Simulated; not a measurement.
# MgSi, space group P4/mmm: a scan of one input key

With the program, Python API.

Typed at the interpreter:
```pycon
>>> import warnings
>>> import dft as az
>>> from tabulate import tabulate
>>> warnings.simplefilter("ignore", az.DeckWarning)
>>> structure = (
...     az.Lattice.of([2.908394, 0.0, 0.0], [0.0, 2.908394, 0.0], [0.0, 0.0, 4.103427])
...     .atom("Mg", [0.0, 0.0, 0.0])
...     .atom("Si", [0.5, 0.5, 0.5])
... )
>>> model = (
...     structure.calculation()
...     .occupations("cold", width=0.05)
...     .functional("pbe")
...     .kpoints(mesh=(8, 8, 6))
...     .band_table()
... )
>>> typed = model.input()
>>> rows = []
>>> for value in [2, 5, 10]:
...     edited = typed.set(az.key.scf.mixing.ndim, value)
...     report = az.Session.from_dict(edited).plan().execute().report
...     rows.append((value, report["free_energy_ev"], report["n_iterations"], len(report["eigenvalues_ev"][0]) if "eigenvalues_ev" in report else 0))
...

>>> print(tabulate(rows, headers=["history", "F eV", "iterations", "bands listed"], floatfmt=".4f", tablefmt="plain"))
  history        F eV    iterations    bands listed
        2  -2559.4387             6              11
        5  -2559.4387             6              11
       10  -2559.4387             6              11
```

Total energies depend on the potentials; only differences at equal settings carry meaning. A total without «per atom» is that of the cell as typed. The mesh is modest for a metal, so energies can be off by several to tens of meV an atom and pressures by half a GPa or more; differences at equal mesh fare better. The structure comes from a database of computed cells and needn't be a stable or known phase. Timing: 2.5 s on 1 thread of Intel(R) Xeon(R) 6975P-C (Granite Rapids) (shared host), peak memory 0.36 GiB.

(Lines on the test bed's own set-up are left out of the output.)
